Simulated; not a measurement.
# Li2FeS2: magnetic order and moments, part 2 of 4

This session on Li2FeS2 sets out to make a base run at the listed cell, then find which magnetic order is lowest.

DFT PBE, scalar-relativistic, plane waves, PAW.

### 5 Magnetic start: ferromagnetic

Input file input.yaml:

```yaml
crystal:
  lattice:
    - [-1.694771, 2.329354, 5.518847]
    - [1.694771, -2.329354, 5.518847]
    - [1.694771, 2.329354, -5.518847]
  atoms:
    - { symbol: Li, position: [0.698411, 0.698411, 0.0] }
    - { symbol: Li, position: [0.301589, 0.301589, 0.0] }
    - { symbol: Fe, position: [0.0, 0.0, 0.0], spin: 4.0 }
    - { symbol: S, position: [0.863815, 0.363815, 0.5] }
    - { symbol: S, position: [0.136185, 0.636185, 0.5] }
basis:
  ecutwfc: 420
kpoints:
  mp_grid: { grid: [14, 14, 14] }
hamiltonian:
  xc: pbe
scf:
  occupations: { method: gaussian, width: 0.01 }
  lower_state_search: "off"
output:
  forces: true
  stress: true
  eigenvalues: true
  populations: true
magnetization:
  spin_polarized: true
```

The run is started by

```bash
$ dft run input.yaml --threads 1 --pin off --max-ram 2560MiB --backend cpu --events-out ev --progress --plain --runs-dir out
```

The log of the run:

```text
Warning: RAYON_NUM_THREADS=1 ignored (pool sized by the plan → 1); use --threads N
basis.fft_grid_basis auto: the FFT boxes are laid along the combinations [[1, 0, 1], [0, 1, 1], [0, 0, 1]] of the cell's own vectors, 4.659, 3.390 and 6.225 Å long. The dense box has 32×24×45 points. Along the cell's own vectors, as sized, it would have 45×45×45, 2.64 times as many. Of the 8 symmetry operations that the crystal satisfies within crystal.symmetry.tolerance (time reversal apart; of a slab, those that keep its plane) the dense box along the cell's own vectors carries 8, and the one as laid loses 6 of those. basis.fft_grid_basis: typed keeps the cell's own vectors: state it where this run's energies or levels are differenced outside the engine with another run's, or held beside a run that keeps those vectors.
Engine: dft, aarch64-unknown-linux-gnu
Pseudopotentials: kind: paw
Pseudopotential: Li, paw, valence charge 3, recommended cutoff 420 eV (normal), Li.paw
Pseudopotential: Fe, paw, valence charge 16, recommended cutoff 420 eV (normal), Fe.paw
Pseudopotential: S, paw, valence charge 6, recommended cutoff 420 eV (normal), S.paw
Functional definition: PBE
  parameter kappa = 0.804
  parameter beta = 0.06672455060314922
  exchange = pbe_x(kappa = kappa, mu = beta*pi^2/3)
  correlation = pbe_c(beta = beta)
Crystal: 5 atoms, lattice volume = 87.147 Å³
Basis set: ecut = 420 eV, 1701 PW (Γ), FFT grids on a1+a3, a2+a3, a3, exchange–correlation on 64×48×90 points (8 copies of the dense FFT grid, shifted against one another)
Bands: 24, of which v1, the nominal top of the filled ones, is band 17 counted from 1 (16 counted from 0)
Symmetry: 8 space group operations
Space group: Immm (ITA 71), of the structure as read, at distance tolerance 4.4e-5 Å
Magnetic group: BNS 71.533 (UNI 631), of the structure as read, at distance tolerance 4.4e-5 Å
k-points: 428 of 2744
Non-local potential: Li, projectors of the file, l = 0: 3, l = 1: 2, l = 2: 1
Non-local potential: Fe, projectors of the file, l = 0: 3, l = 1: 2, l = 2: 3, l = 3: 1
Non-local potential: S, projectors of the file, l = 0: 2, l = 1: 2, l = 2: 2
PAW form: soft (Blöchl's): semilocal exchange-correlation on the pseudo side does not see the compensation charge
PAW one-centre angular grid: Li, 110 points (default); XC on 64 Gauss nodes
PAW one-centre angular grid: Fe, 590 points (default); XC on 64 Gauss nodes
PAW one-centre angular grid: S, 110 points (default); XC on 64 Gauss nodes
Initial density: superposition of atomic densities (chi_scale 0.1, normalization cell, long waves kept (reshape's long-wave potential 0.02 eV rms))
Starting moments: Σ|m| = 4 μB on 1 of 5 sites
Initial wavefunctions: pseudopotential atomic-orbital guess
Functional: x = pbe(κ = 0.804, μ = 0.2195149727645171), c = pbe(β = 0.06672455060314922)
SCF iter   1: F=—  HF=-6699.691832 eV  |F-HF|=—  |Δ(HF+E_count)|=         —  Δρ=1.55e-1 (↑2.37e-2 ↓1.55e-1)  dr2=2.42e1  dr2_m=4.49e0  M=1.998 μB ∫|m|=2.209 μB  β_m=0.30  ethr=3.10e-3  ⟨swp⟩=6.3  Hψ=96312  notcnv=0
preconditioner: auto → Kerker (q_TF=auto, 2.332 Å⁻¹)  [metal: Δε(μ)=0.001 eV  Ē_g=9.137 eV  σ=0.010 eV  W_gap=0.04  n_scr=20 (ndim 8)  ℏωp=18.7 eV  f_vac=0.000  D(μ)=5.94/eV (n_scr^D=64)]
spin=Collinear: Kerker preconditioning applied to the charge; magnetization (m = ρ↑ − ρ↓) channel mixes plain (no charge-response kernel on spin).
SCF iter   2: F=—  HF=-6698.112626 eV  |F-HF|=—  |Δ(HF+E_count)|=    1.58e0  Δρ=4.67e-2 (↑4.67e-2 ↓3.32e-2)  dr2=5.27e0  dr2_m=7.94e-2  M=3.892 μB ∫|m|=4.000 μB  β_m=0.30  ethr=3.10e-3  ⟨swp⟩=3.1  Hψ=52210  notcnv=0  defer=1695
SCF iter   3: F=—  HF=-6697.456427 eV  |F-HF|=—  |Δ(HF+E_count)|=   6.56e-1  Δρ=2.66e-2 (↑2.66e-2 ↓1.68e-2)  dr2=8.54e-1  dr2_m=2.48e-1  M=3.546 μB ∫|m|=3.650 μB  β_m=0.30  ethr=3.10e-3  ⟨swp⟩=2.2  Hψ=43289  notcnv=0  defer=1882
Mixer restart at iter 3: flushing history
spin-set hold released at iteration 3 (the charge has settled, or the pull on large starting moments outlasts its swing): the magnetisation degrees of freedom join the quasi-Newton model from the next iteration; the mixer history was flushed
SCF iter   4: F=—  HF=-6697.461886 eV  |F-HF|=—  |Δ(HF+E_count)|=   5.46e-3  Δρ=2.93e-2 (↑2.05e-2 ↓2.93e-2)  dr2=4.15e-1  dr2_m=4.30e-1  M=3.222 μB ∫|m|=3.342 μB  β_m=0.65  ethr=2.51e-3  ⟨swp⟩=2.0  Hψ=28412  notcnv=0  defer=1862
SCF iter   5: F=—  HF=-6697.552892 eV  |F-HF|=—  |Δ(HF+E_count)|=   9.10e-2  Δρ=2.16e-2 (↑2.12e-2 ↓2.16e-2)  dr2=1.66e-1  dr2_m=3.09e-1  M=2.930 μB ∫|m|=3.110 μB  β_m=0.29  ethr=1.22e-3  ⟨swp⟩=2.0  Hψ=27327  notcnv=0  defer=1928
SCF iter   6: F=—  HF=-6697.632204 eV  |F-HF|=—  |Δ(HF+E_count)|=   7.93e-2  Δρ=2.06e-2 (↑1.61e-2 ↓2.06e-2)  dr2=1.27e-1  dr2_m=2.48e-1  M=2.599 μB ∫|m|=2.851 μB  β_m=0.50  ethr=4.89e-4  ⟨swp⟩=2.0  Hψ=25569  notcnv=0  defer=1942
SCF iter   7: F=—  HF=-6697.708718 eV  |F-HF|=—  |Δ(HF+E_count)|=   7.65e-2  Δρ=1.36e-2 (↑5.44e-3 ↓1.36e-2)  dr2=3.97e-2  dr2_m=5.40e-2  M=2.219 μB ∫|m|=2.522 μB  β_m=0.88  ethr=3.75e-4  ⟨swp⟩=2.5  Hψ=40367  notcnv=0  defer=1962
SCF iter   8: F=—  HF=-6697.733165 eV  |F-HF|=—  |Δ(HF+E_count)|=   2.44e-2  Δρ=9.94e-3 (↑4.55e-3 ↓9.94e-3)  dr2=2.96e-2  dr2_m=3.37e-2  M=2.038 μB ∫|m|=2.369 μB  β_m=0.94  ethr=1.17e-4  ⟨swp⟩=2.2  Hψ=36138  notcnv=0  defer=1991
SCF iter   9: F=—  HF=-6697.747674 eV  |F-HF|=—  |Δ(HF+E_count)|=   1.45e-2  Δρ=3.23e-3 (↑1.22e-3 ↓3.23e-3)  dr2=8.39e-3  dr2_m=1.85e-3  M=2.001 μB ∫|m|=2.302 μB  β_m=0.97  ethr=8.71e-5  ⟨swp⟩=2.4  Hψ=36534  notcnv=0  defer=1985
SCF iter  10: F=—  HF=-6697.749795 eV  |F-HF|=—  |Δ(HF+E_count)|=   2.12e-3  Δρ=2.41e-3 (↑1.51e-3 ↓2.41e-3)  dr2=7.61e-4  dr2_m=2.41e-3  M=2.008 μB ∫|m|=2.322 μB  β_m=0.99  ethr=2.47e-5  ⟨swp⟩=2.2  Hψ=29746  notcnv=0  defer=1920
SCF iter  11: F=—  HF=-6697.758929 eV  |F-HF|=—  |Δ(HF+E_count)|=   9.13e-3  Δρ=4.29e-3 (↑2.11e-3 ↓4.29e-3)  dr2=8.11e-3  dr2_m=6.52e-3  M=2.000 μB ∫|m|=2.289 μB  β_m=0.99  ethr=2.24e-6  ⟨swp⟩=3.1  Hψ=43939  notcnv=0  defer=1899
SCF iter  12: F=—  HF=-6697.752081 eV  |F-HF|=—  |Δ(HF+E_count)|=   6.85e-3  Δρ=5.27e-3 (↑5.39e-4 ↓5.27e-3)  dr2=5.43e-3  dr2_m=5.56e-3  M=2.000 μB ∫|m|=2.300 μB  β_m=0.74  ethr=2.24e-6  ⟨swp⟩=3.1  Hψ=45895  notcnv=0  defer=1881
SCF iter  13: F=—  HF=-6697.757409 eV  |F-HF|=—  |Δ(HF+E_count)|=   5.33e-3  Δρ=2.44e-3 (↑1.08e-4 ↓2.44e-3)  dr2=9.94e-4  dr2_m=1.18e-3  M=2.000 μB ∫|m|=2.304 μB  β_m=0.80  ethr=2.24e-6  ⟨swp⟩=3.0  Hψ=45148  notcnv=0  defer=1898
SCF iter  14: F=—  HF=-6697.759813 eV  |F-HF|=—  |Δ(HF+E_count)|=   2.40e-3  Δρ=2.06e-3 (↑2.56e-4 ↓2.06e-3)  dr2=7.33e-4  dr2_m=8.41e-4  M=2.000 μB ∫|m|=2.302 μB  β_m=0.90  ethr=2.24e-6  ⟨swp⟩=2.0  Hψ=41040  notcnv=0  defer=1888
SCF iter  15: F=—  HF=-6697.761739 eV  |F-HF|=—  |Δ(HF+E_count)|=   1.93e-3  Δρ=7.14e-4 (↑1.24e-4 ↓7.14e-4)  dr2=2.81e-4  dr2_m=8.84e-5  M=2.000 μB ∫|m|=2.300 μB  β_m=0.77  ethr=2.16e-6  ⟨swp⟩=2.0  Hψ=37346  notcnv=0  defer=1888
SCF iter  16: F=—  HF=-6697.761307 eV  |F-HF|=—  |Δ(HF+E_count)|=   4.32e-4  Δρ=1.33e-3 (↑8.50e-5 ↓1.33e-3)  dr2=3.08e-4  dr2_m=3.63e-4  M=2.000 μB ∫|m|=2.300 μB  β_m=0.80  ethr=8.25e-7  ⟨swp⟩=2.0  Hψ=37818  notcnv=0  defer=1888  recentre
SCF iter  17: F=—  HF=-6697.761841 eV  |F-HF|=—  |Δ(HF+E_count)|=   5.34e-4  Δρ=3.58e-4 (↑8.58e-5 ↓3.58e-4)  dr2=7.80e-5  dr2_m=2.14e-5  M=2.000 μB ∫|m|=2.301 μB  β_m=0.85  ethr=8.25e-7  ⟨swp⟩=2.0  Hψ=37516  notcnv=0  defer=1890
SCF iter  18: F=—  HF=-6697.761825 eV  |F-HF|=—  |Δ(HF+E_count)|=   1.63e-5  Δρ=2.37e-4 (↑1.61e-5 ↓2.37e-4)  dr2=8.28e-6  dr2_m=1.13e-5  M=2.000 μB ∫|m|=2.302 μB  β_m=0.92  ethr=2.30e-7  ⟨swp⟩=2.0  Hψ=21581  notcnv=0  defer=1890
SCF iter  19: F=—  HF=-6697.761846 eV  |F-HF|=—  |Δ(HF+E_count)|=   2.14e-5  Δρ=8.09e-5 (↑3.95e-6 ↓8.09e-5)  dr2=1.22e-6  dr2_m=1.32e-6  M=2.000 μB ∫|m|=2.302 μB  β_m=0.87  ethr=2.43e-8  ⟨swp⟩=2.0  Hψ=33092  notcnv=0  defer=1890
SCF iter  20: F=—  HF=-6697.761847 eV  |F-HF|=—  |Δ(HF+E_count)|=   1.92e-7  Δρ=6.80e-5 (↑3.13e-6 ↓6.80e-5)  dr2=1.02e-6  dr2_m=9.04e-7  M=2.000 μB ∫|m|=2.302 μB  β_m=0.93  ethr=3.58e-9  ⟨swp⟩=2.0  Hψ=33226  notcnv=0  defer=1890
SCF iter  21: F=—  HF=-6697.761848 eV  |F-HF|=—  |Δ(HF+E_count)|=   1.28e-6  Δρ=3.48e-5 (↑1.29e-6 ↓3.48e-5)  dr2=2.41e-7  dr2_m=2.38e-7  M=2.000 μB ∫|m|=2.302 μB  β_m=0.97  ethr=3.01e-9  ⟨swp⟩=2.4  Hψ=30199  notcnv=0  defer=1890
SCF iter  22: F=-6697.761848 eV  HF=-6697.761848 eV  |F-HF|=1.17e-8  |Δ(HF+E_count)|=   4.32e-7  Δρ=8.27e-6 (↑4.58e-7 ↓8.27e-6)  dr2=1.46e-8  dr2_m=1.38e-8  M=2.000 μB ∫|m|=2.302 μB  ethr=2.94e-10  ⟨swp⟩=9.9  Hψ=95091  notcnv=0
SCF 1 converged in 22 iterations: F = -6697.761848 eV  dr2 = 1.46e-8
SCF converged after 22 iterations
Magnetization: 2.0000 μB (18.0000 up, 16.0000 down)
Absolute magnetization: 2.3012 μB (∫|ρ↑−ρ↓|, with the PAW one-centre terms)
Spin contamination: 0.0333 ħ² per cell (⟨S²⟩ above its minimum at these occupations)
Per-site moments (μB) at R_I (Å): [(0.00392833889017497, 1.0017575562963792), (0.003928338890175128, 1.001757556296379), (1.8618659326282274, 0.9344526168452687), (-0.011308936965444244, 0.9344526168452687), (-0.011308936965444268, 0.9344526168452688)]
Free energy (F): -6697.761848 eV
Harris-Foulkes:  -6697.761848 eV  (|F-HF|=1.17e-8)
Internal energy: -6697.761806 eV  (E = F + TS)
E sigma→0 (E₀):  -6697.761827 eV
Entropy (-TS):   -0.000042 eV (-0.008 meV/atom)
Fermi energy:    6.063643 eV
--- Per-component energies (eV) ---
  E_band       = -581.624593
  E_kinetic    = 609.576981
  E_local      = -4343.599892  (includes V_loc(G=0)·N_el)
  E_nonlocal   = 213.578062
  E_hartree    = 1815.682582
  E_xc         = -333.786931
  E_vxc        = -354.523973  (∫ρ·V_xc dr)
  E_paw        = -2611.575164  (= ΣΔE_a)
  E_vpaw       = -338.023906  (= ΣTr[D̂ρ^β])
  E_aug_tail   = 0.000750  (compensation charges beyond the density's cutoff)
  E_ewald      = -2047.638193
  E_smearing   = -0.000042  (= −TS)
  E_closure    = 0.000000  (closes the sum)
  Σ components = -6697.761848   (vs F -6697.761848, Δ=0.00e0)
--- Forces (eV/Å), atoms counted from 1 ---
  atom   1  Li     0.00000000     0.00000000    -0.04412322
  atom   2  Li     0.00000000     0.00000000     0.04412322
  atom   3  Fe     0.00000000     0.00000000     0.00000000
  atom   4  S      0.00000000     0.00000000    -0.00507837
  atom   5  S      0.00000000     0.00000000     0.00507837
  max |Σ_I F_I| component: 6.94e-18 eV/Å
--- Stress (GPa, compression-positive) ---
        2.391682       0.000000       0.000000
        0.000000       0.380715       0.000000
        0.000000       0.000000       0.685600
  P = ⅓ Tr σ = 1.1527 GPa (11.527 kbar)
--- Band table (eV; the first three rows and the last of 856) ---
  k-point 0 ↑: bands = ["-81.9969", "-48.2072", "-48.0522", "-47.9733", "-40.3812", "-40.3693", "-8.1589", "-6.7625", "-0.1620", "1.3947", "1.6234", "2.4785", "3.6865", "4.1449", "4.1695", "4.3269", "4.3434", "4.4076", "6.9606", "8.2690", "9.7005", "11.4762", "11.9695", "12.1175"]
  k-point 1 ↑: bands = ["-81.9969", "-48.2072", "-48.0527", "-47.9733", "-40.3808", "-40.3695", "-8.1151", "-6.7573", "-0.1029", "1.4299", "1.5968", "2.3784", "3.6638", "3.7545", "4.1665", "4.2538", "4.4105", "4.6162", "6.8670", "8.4265", "9.8609", "11.4773", "12.1612", "12.2994"]
  k-point 2 ↑: bands = ["-81.9969", "-48.2071", "-48.0540", "-47.9731", "-40.3797", "-40.3700", "-7.9883", "-6.7431", "0.0689", "1.4644", "1.6011", "2.1635", "2.8912", "3.8919", "3.8931", "4.3811", "4.4164", "4.7698", "6.7620", "8.7262", "10.2345", "11.3735", "12.2584", "12.7992"]
  k-point 427 ↓: bands = ["-79.7861", "-46.1549", "-46.0771", "-45.5009", "-40.3780", "-40.3662", "-7.8213", "-7.2527", "0.9854", "1.4855", "2.4148", "2.9512", "2.9984", "3.6935", "4.7300", "5.3216", "6.5781", "7.3189", "8.4786", "9.1680", "10.1179", "10.1389", "12.0309", "12.2918"]
--- Löwdin populations: 5 sites ---
  site symbol       q [e]    m [muB]
     0     Li      2.3717    -0.0051
     1     Li      2.3717    -0.0051
     2     Fe     15.4402     2.0301
     3      S      6.7616    -0.0099
     4      S      6.7616    -0.0099
  spilling = 0.008624 (of n_electrons = 34.000000)
```

Run time: 3.8 min. Hardware: 1 thread of Arm Neoverse V1, shared host; peak memory 1.3 GiB.

This run gives -1339.5524 eV/atom at zero smearing, pressure 1.15 GPa, largest force 0.044 eV/Å and no gap on the mesh. Site moments in spheres: Fe +1.86 μB; cell moment 2.00 μB.

(Continued in part 3 of 4.)
